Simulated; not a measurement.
Born–Oppenheimer molecular dynamics of a periodic cell of 15 atoms, Na5Sb2O8 (host Na3SbO4, host structure P2/c, one Na atom removed), cell charge -1. It goes on from the last frame of an earlier run, with new velocities.

The calculation used an electronic-structure code, DFT PBE, scalar-relativistic, plane waves, PAW. Settings: accuracy low, cutoff 420 eV, k mesh 2x1x2, fermi-dirac smearing 0.05 eV, no spin polarisation.

```
ensemble                      : NVE (velocity Verlet)
time step                     : 1 fs
steps asked                   : 400
starting velocities drawn for : 1950 K
seed                          : 201747
```

Frames 5 fs apart, positions in Å, forces in eV/Å.

Velocities at 300.0 fs (Å/ps):

```
Na 9.60 5.26 2.59
Na 7.82 -0.44 10.76
Na -5.92 -8.52 7.69
Na 4.45 -17.77 0.66
Na 0.42 -0.21 -7.73
Sb 1.33 3.74 -0.24
Sb -2.59 -2.06 -3.68
O 5.33 10.44 7.11
O 3.79 -6.90 6.63
O -0.76 3.36 -13.95
O -9.53 21.93 5.23
O 1.96 5.46 -6.11
O 0.49 -20.72 3.73
O 1.59 6.09 4.84
O -16.80 -1.32 2.31
```

```xyz
15
Lattice="5.9109 0.0000 0.0000 0.0000 6.7269 0.0000 -1.8356 0.0000 5.2126" Properties=species:S:1:pos:R:3:forces:R:3 time_fs=300.0 energy_less_start_eV=0.612 T=1612
Na 2.050 3.270 2.056 0.69 0.69 -0.33
Na 2.846 5.631 1.104 -1.21 1.17 -1.29
Na 1.764 0.282 3.507 -0.04 0.84 0.29
Na -0.843 3.833 1.189 0.77 0.80 -0.41
Na -1.396 2.822 3.813 0.38 -0.55 0.50
Sb -0.517 0.891 1.270 3.09 -2.24 -1.71
Sb -1.278 5.942 3.969 1.11 -1.78 0.68
O 0.482 2.108 2.371 -0.76 -0.37 0.10
O 4.364 1.864 0.043 -0.18 2.38 -0.43
O 3.695 4.754 2.703 -0.50 -0.83 1.46
O -0.662 4.415 5.195 0.17 1.02 -1.05
O 1.231 0.667 0.126 -0.28 -0.73 -0.89
O 4.100 0.898 2.621 -2.69 -1.49 2.45
O 4.766 6.087 0.038 0.61 -0.84 -0.95
O 0.303 5.689 2.427 -1.18 1.94 1.60
15
Lattice="5.9109 0.0000 0.0000 0.0000 6.7269 0.0000 -1.8356 0.0000 5.2126" Properties=species:S:1:pos:R:3:forces:R:3 time_fs=305.0 energy_less_start_eV=0.724 T=1550
Na 2.101 3.300 2.067 0.36 0.42 -0.37
Na 2.878 5.636 1.149 -1.60 1.74 -2.19
Na 1.734 0.243 3.547 -0.09 0.84 0.24
Na -0.817 3.750 1.190 0.68 1.36 -0.37
Na -1.391 2.818 3.777 0.44 -0.48 0.70
Sb -0.507 0.907 1.268 3.61 -3.05 -0.10
Sb -1.290 5.930 3.951 0.84 -1.04 0.57
O 0.501 2.156 2.406 -1.29 -0.91 -0.35
O 4.379 1.850 0.071 -0.90 3.15 -0.98
O 3.688 4.763 2.647 -0.19 -1.73 2.54
O -0.708 4.529 5.214 0.52 -0.26 -0.86
O 1.238 0.690 0.089 -0.46 -0.54 -0.52
O 4.083 0.786 2.656 -1.97 -0.38 1.35
O 4.778 6.111 0.054 0.39 -1.02 -1.17
O 0.212 5.697 2.450 -0.34 1.90 1.52
15
Lattice="5.9109 0.0000 0.0000 0.0000 6.7269 0.0000 -1.8356 0.0000 5.2126" Properties=species:S:1:pos:R:3:forces:R:3 time_fs=310.0 energy_less_start_eV=0.831 T=1491
Na 2.156 3.334 2.074 -0.16 -0.05 -0.39
Na 2.894 5.659 1.172 -1.61 1.99 -2.46
Na 1.703 0.214 3.590 -0.08 0.88 0.21
Na -0.783 3.680 1.187 0.55 1.96 -0.31
Na -1.383 2.809 3.749 0.40 -0.48 0.85
Sb -0.490 0.917 1.265 2.81 -3.57 0.58
Sb -1.300 5.916 3.934 0.08 -0.25 0.52
O 0.502 2.191 2.436 -1.31 -1.09 -0.64
O 4.382 1.882 0.086 -0.88 2.79 -0.65
O 3.678 4.745 2.629 -0.03 -2.32 2.82
O -0.746 4.639 5.220 1.12 -1.77 -0.02
O 1.239 0.704 0.045 -0.54 -0.21 -0.02
O 4.037 0.668 2.711 -1.30 1.28 -0.38
O 4.796 6.119 0.053 0.01 -0.76 -0.96
O 0.117 5.733 2.496 0.94 1.62 0.84
15
Lattice="5.9109 0.0000 0.0000 0.0000 6.7269 0.0000 -1.8356 0.0000 5.2126" Properties=species:S:1:pos:R:3:forces:R:3 time_fs=315.0 energy_less_start_eV=0.997 T=1400
Na 2.209 3.367 2.077 -0.79 -0.67 -0.47
Na 2.893 5.702 1.170 -1.14 1.62 -1.79
Na 1.672 0.194 3.634 -0.01 0.97 0.20
Na -0.744 3.631 1.181 0.44 2.53 -0.21
Na -1.370 2.795 3.729 0.28 -0.52 0.96
Sb -0.467 0.921 1.263 1.43 -3.38 0.01
Sb -1.311 5.902 3.919 -1.18 0.16 1.10
O 0.483 2.209 2.457 -0.95 -1.07 -0.77
O 4.373 1.954 0.091 -0.26 1.44 0.19
O 3.667 4.694 2.651 -0.01 -2.00 2.12
O -0.766 4.723 5.226 1.77 -3.00 1.02
O 1.231 0.715 0.000 -0.53 0.14 0.48
O 3.970 0.570 2.760 -1.30 2.89 -1.86
O 4.814 6.117 0.039 -0.44 -0.27 -0.39
O 0.036 5.794 2.554 2.68 1.15 -0.59
15
Lattice="5.9109 0.0000 0.0000 0.0000 6.7269 0.0000 -1.8356 0.0000 5.2126" Properties=species:S:1:pos:R:3:forces:R:3 time_fs=320.0 energy_less_start_eV=1.035 T=1379
Na 2.253 3.393 2.075 -1.47 -1.33 -0.71
Na 2.880 5.762 1.150 -0.63 0.97 -0.86
Na 1.640 0.184 3.681 0.10 1.11 0.17
Na -0.700 3.609 1.173 0.39 2.95 -0.06
Na -1.354 2.776 3.720 0.14 -0.59 1.06
Sb -0.442 0.917 1.261 0.10 -2.70 -0.84
Sb -1.323 5.888 3.906 -2.41 0.03 2.12
O 0.450 2.211 2.466 -0.41 -0.94 -0.74
O 4.359 2.048 0.099 0.32 -0.13 0.77
O 3.657 4.614 2.706 0.40 -0.80 1.33
O -0.761 4.763 5.246 1.99 -3.11 1.22
O 1.215 0.728 -0.037 -0.47 0.30 0.79
O 3.884 0.514 2.783 -1.30 3.31 -2.43
O 4.825 6.110 0.018 -0.74 0.12 0.23
O -0.005 5.872 2.602 3.99 0.79 -2.06
15
Lattice="5.9109 0.0000 0.0000 0.0000 6.7269 0.0000 -1.8356 0.0000 5.2126" Properties=species:S:1:pos:R:3:forces:R:3 time_fs=325.0 energy_less_start_eV=0.609 T=1614
Na 2.283 3.405 2.066 -1.95 -1.79 -1.03
Na 2.861 5.832 1.120 -0.38 0.47 -0.23
Na 1.609 0.186 3.729 0.25 1.33 0.16
Na -0.652 3.617 1.165 0.39 3.10 0.13
Na -1.336 2.750 3.722 0.03 -0.70 1.14
Sb -0.417 0.909 1.258 -1.00 -1.82 -1.37
Sb -1.340 5.873 3.897 -2.58 -0.11 2.27
O 0.411 2.200 2.464 0.17 -0.66 -0.56
O 4.350 2.141 0.118 0.57 -1.38 0.88
O 3.653 4.522 2.781 1.08 0.61 0.92
O -0.726 4.758 5.283 1.63 -2.08 0.31
O 1.193 0.744 -0.063 -0.37 0.16 0.78
O 3.779 0.506 2.770 -0.50 2.14 -1.89
O 4.826 6.104 0.000 -0.71 0.21 0.61
O 0.011 5.962 2.622 3.35 0.52 -2.14
15
Lattice="5.9109 0.0000 0.0000 0.0000 6.7269 0.0000 -1.8356 0.0000 5.2126" Properties=species:S:1:pos:R:3:forces:R:3 time_fs=330.0 energy_less_start_eV=0.074 T=1909
Na 2.292 3.399 2.046 -1.82 -1.75 -1.14
Na 2.837 5.908 1.088 -0.34 0.17 0.08
Na 1.581 0.202 3.780 0.44 1.58 0.20
Na -0.601 3.657 1.158 0.34 2.85 0.28
Na -1.318 2.717 3.736 0.00 -0.84 1.17
Sb -0.393 0.896 1.252 -1.89 -0.90 -1.55
Sb -1.362 5.859 3.892 -1.61 0.14 1.60
O 0.375 2.178 2.454 0.70 -0.14 -0.26
O 4.349 2.213 0.149 0.63 -2.10 0.78
O 3.665 4.439 2.870 1.26 1.42 0.48
O -0.667 4.721 5.325 1.00 -0.78 -0.84
O 1.165 0.763 -0.078 -0.18 -0.18 0.49
O 3.667 0.529 2.730 0.71 0.51 -0.91
O 4.816 6.102 -0.008 -0.43 0.07 0.73
O 0.077 6.059 2.610 1.19 -0.08 -1.11
15
Lattice="5.9109 0.0000 0.0000 0.0000 6.7269 0.0000 -1.8356 0.0000 5.2126" Properties=species:S:1:pos:R:3:forces:R:3 time_fs=335.0 energy_less_start_eV=-0.099 T=2005
Na 2.283 3.376 2.014 -1.14 -1.32 -0.90
Na 2.809 5.985 1.056 -0.42 -0.02 0.19
Na 1.558 0.235 3.832 0.60 1.80 0.25
Na -0.545 3.728 1.153 0.13 2.24 0.33
Na -1.300 2.675 3.761 0.03 -0.93 1.10
Sb -0.373 0.882 1.242 -2.63 0.05 -1.50
Sb -1.388 5.845 3.890 -0.50 0.66 1.21
O 0.348 2.155 2.440 1.06 0.54 0.06
O 4.358 2.255 0.193 0.66 -2.28 0.67
O 3.695 4.376 2.965 0.69 1.37 -0.30
O -0.593 4.673 5.355 0.43 0.22 -1.58
O 1.134 0.780 -0.086 0.16 -0.54 0.04
O 3.565 0.561 2.675 1.65 -0.60 -0.02
O 4.800 6.100 -0.006 -0.06 -0.17 0.67
O 0.161 6.155 2.582 -0.66 -1.03 -0.23
15
Lattice="5.9109 0.0000 0.0000 0.0000 6.7269 0.0000 -1.8356 0.0000 5.2126" Properties=species:S:1:pos:R:3:forces:R:3 time_fs=340.0 energy_less_start_eV=0.032 T=1933
Na 2.262 3.338 1.973 -0.37 -0.89 -0.55
Na 2.778 6.062 1.026 -0.55 -0.22 0.19
Na 1.541 0.286 3.887 0.60 1.88 0.18
Na -0.488 3.821 1.152 -0.21 1.45 0.32
Na -1.282 2.624 3.799 0.07 -0.84 0.88
Sb -0.359 0.868 1.230 -3.15 1.04 -1.11
Sb -1.414 5.832 3.891 0.40 1.30 1.24
O 0.338 2.140 2.427 1.19 1.08 0.24
O 4.376 2.262 0.247 0.68 -2.05 0.51
O 3.735 4.332 3.056 -0.17 0.69 -1.17
O -0.512 4.627 5.361 0.01 0.84 -1.85
O 1.106 0.788 -0.092 0.57 -0.81 -0.42
O 3.488 0.585 2.620 2.16 -1.11 0.71
O 4.783 6.096 0.006 0.23 -0.39 0.50
O 0.236 6.236 2.549 -1.46 -1.97 0.33
15
Lattice="5.9109 0.0000 0.0000 0.0000 6.7269 0.0000 -1.8356 0.0000 5.2126" Properties=species:S:1:pos:R:3:forces:R:3 time_fs=345.0 energy_less_start_eV=0.177 T=1853
Na 2.237 3.291 1.926 0.20 -0.57 -0.29
Na 2.740 6.137 0.998 -0.66 -0.47 0.14
Na 1.530 0.357 3.944 0.46 1.79 -0.09
Na -0.434 3.929 1.155 -0.52 0.68 0.32
Na -1.263 2.564 3.845 0.06 -0.50 0.51
Sb -0.350 0.857 1.216 -3.18 1.83 -0.22
Sb -1.439 5.822 3.894 1.10 1.82 1.24
O 0.345 2.140 2.417 1.07 1.16 0.17
O 4.405 2.239 0.308 0.52 -1.50 0.17
O 3.772 4.299 3.130 -0.85 -0.17 -1.81
O -0.430 4.593 5.340 -0.32 1.18 -1.80
O 1.086 0.785 -0.105 0.89 -0.96 -0.68
O 3.443 0.592 2.576 2.38 -1.24 1.32
O 4.770 6.087 0.026 0.38 -0.52 0.28
O 0.290 6.287 2.522 -1.54 -2.52 0.74
15
Lattice="5.9109 0.0000 0.0000 0.0000 6.7269 0.0000 -1.8356 0.0000 5.2126" Properties=species:S:1:pos:R:3:forces:R:3 time_fs=350.0 energy_less_start_eV=0.156 T=1864
Na 2.214 3.237 1.876 0.63 -0.28 -0.15
Na 2.696 6.207 0.972 -0.66 -0.73 0.14
Na 1.524 0.446 3.999 0.29 1.54 -0.49
Na -0.385 4.045 1.161 -0.66 0.07 0.40
Na -1.244 2.499 3.897 0.02 0.07 0.02
Sb -0.348 0.848 1.202 -2.40 1.90 1.23
Sb -1.463 5.816 3.900 1.53 1.70 0.85
O 0.368 2.158 2.409 0.76 0.71 -0.08
O 4.441 2.194 0.371 -0.06 -0.58 -0.50
O 3.797 4.264 3.177 -1.12 -0.57 -1.98
O -0.354 4.577 5.292 -0.61 1.30 -1.53
O 1.080 0.767 -0.129 0.93 -1.02 -0.58
O 3.434 0.581 2.551 2.41 -1.22 1.75
O 4.762 6.069 0.050 0.37 -0.47 0.03
O 0.321 6.301 2.505 -1.41 -2.43 0.89
15
Lattice="5.9109 0.0000 0.0000 0.0000 6.7269 0.0000 -1.8356 0.0000 5.2126" Properties=species:S:1:pos:R:3:forces:R:3 time_fs=355.0 energy_less_start_eV=0.058 T=1918
Na 2.197 3.182 1.825 1.01 0.06 -0.12
Na 2.644 6.269 0.947 -0.47 -0.94 0.31
Na 1.520 0.551 4.050 0.19 1.18 -0.85
Na -0.342 4.162 1.171 -0.63 -0.41 0.54
Na -1.224 2.435 3.949 -0.05 0.79 -0.51
Sb -0.350 0.843 1.190 -0.80 0.86 3.01
Sb -1.483 5.812 3.907 1.67 0.69 -0.01
O 0.403 2.186 2.400 0.33 -0.02 -0.32
O 4.475 2.141 0.427 -1.16 0.79 -1.45
O 3.806 4.221 3.195 -1.01 -0.21 -1.69
O -0.287 4.581 5.221 -0.90 1.25 -1.14
O 1.087 0.733 -0.160 0.65 -0.92 -0.12
O 3.461 0.552 2.552 2.21 -1.16 1.87
O 4.759 6.045 0.074 0.25 -0.21 -0.22
O 0.330 6.279 2.502 -1.29 -1.76 0.71
```

Of the whole run (400 fs, mean temperature of the second half 1741 K): The conserved energy stayed within 0.14 meV per atom of its start (net change -0.016 meV per atom), so the integration is sound. A run of 0.4 ps of so small a system gives no equilibrium averages. Limits of this set-up: coarse k mesh, low accuracy level, charged cell in a uniform background, uncorrected.

Time of the run: 18 min on 1 thread of Arm Neoverse V1, with other jobs on the host, peak memory 0.48 GiB.
